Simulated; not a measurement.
# Zr3HC2: a trial structure relaxed, part 3 of 3

Aim: relax Zr3HC2 from this start, structure listed in a database for this formula (P-3m1, No. 164), and see where it ends.

DFT r2SCAN, scalar-relativistic, plane waves, PAW. The steps go on from the part before.

## 4. Variant: xc_grid 3, pseudopotentials.kind nc

Input file input.yaml:

```yaml
crystal:
  lattice:
    - [3.3465239008, 0.0, 0.0]
    - [-1.6732619504, 2.8981747125, 0.0]
    - [0.0, 0.0, 8.0236501288]
  atoms:
    - { symbol: Zr, position: [0.0, 0.0, 0.5] }
    - { symbol: Zr, position: [0.3333333333, 0.6666666667, 0.1796003561] }
    - { symbol: Zr, position: [0.6666666667, 0.3333333333, 0.8203996439] }
    - { symbol: H, position: [0.0, 0.0, 0.0] }
    - { symbol: C, position: [0.3333333333, 0.6666666667, 0.6746917388] }
    - { symbol: C, position: [0.6666666667, 0.3333333333, 0.3253082612] }
basis:
  ecutwfc: 500
  xc_grid: 3
kpoints:
  mp_grid: { grid: [12, 12, 6] }
hamiltonian:
  xc: r2scan
  pseudopotentials: { kind: nc }
scf:
  occupations: { method: gaussian, width: 0.1 }
output:
  forces: true
  eigenvalues: true
  stress: true
```

On the command line:

```
$ dft run input.yaml --threads 1 --pin off --max-ram 2560MiB --backend cpu --events-out ev --progress --plain --runs-dir out
```

The log of the run (excerpt; [...] marks lines left out):

```text
Warning: basis.ecutwfc = 500 eV is below the records' recommended 1200 eV, and the density's cutoff is lower with it unless basis.ecutrho_ratio is high enough to keep the records' density cutoff: compare with a run at a higher cutoff
Warning: RAYON_NUM_THREADS=1 ignored (pool sized by the plan → 1); use --threads N
[...]
Pseudopotentials: kind: nc
Pseudopotential: Zr, nc, valence charge 12, recommended cutoff 1150 eV (normal), Zr.nc.paw
Pseudopotential: H, nc, valence charge 1, recommended cutoff 1180 eV (normal), H.nc.paw
[...]
--- Forces (eV/Å), atoms counted from 1 ---
  atom   1  Zr    -0.00000000    -0.00000000     0.00000000
  atom   2  Zr     0.00000000     0.00000000    -0.07891852
  atom   3  Zr    -0.00000000    -0.00000000     0.07891852
  atom   4  H     -0.00000000     0.00000000     0.00000000
  atom   5  C     -0.00000000    -0.00000000    -0.01019810
  atom   6  C     -0.00000000     0.00000000     0.01019810
[...]
--- Stress (GPa, compression-positive) ---
        0.872791       0.000000      -0.000000
        0.000000       0.872791       0.000000
       -0.000000       0.000000       0.773642
  P = ⅓ Tr σ = 0.8397 GPa (8.397 kbar)
--- Band table (eV; the first three rows and the last of 100) ---
[...]
```

Run time: 32 s. Hardware: 1 thread of Arm Neoverse V1, shared host; peak memory 0.47 GiB.

```tsv
run	ending	energy change	pressure (GPa)	gap (eV)	force (eV/Å)	cycles	time
step 3	converged	-	0.0	0.00	0.01	-	3.1 min
variant	converged	not comparable	0.8	0.00	0.08	8	32 s
```

After a change of potentials the difference of the totals has no physical meaning; the pressure goes from 0.0 to 0.8 GPa and the largest force goes from 0.01 to 0.08 eV/Å. The numerical grids changed too. The cutoff is far under what these potentials recommend, so these values carry a basis error that can be large.

## 5. Results

This closing draws on all 3 parts. Changes of volume or cell count from the first structure of part 1.

Formation energies count from the elements, computed with the same settings in runs not shown here.

```
                          quantity                                                                       value
                              cell  a = 3.347 Å, b = 3.347 Å, c = 8.024 Å, α = 90.00°, β = 90.00°, γ = 120.00°
                       space group                                                             P-3m1 (No. 164)
                            volume                                                               12.97 Å³/atom
                   gap on the mesh                                                                none (metal)
formation energy from the elements                                                              -0.844 eV/atom
```

The space group stayed P-3m1, and from the first guess the volume went from 13.07 to 12.97 Å³/atom. With -0.84 eV/atom it lies under the elements, which doesn't yet make it stable against other compounds of them.
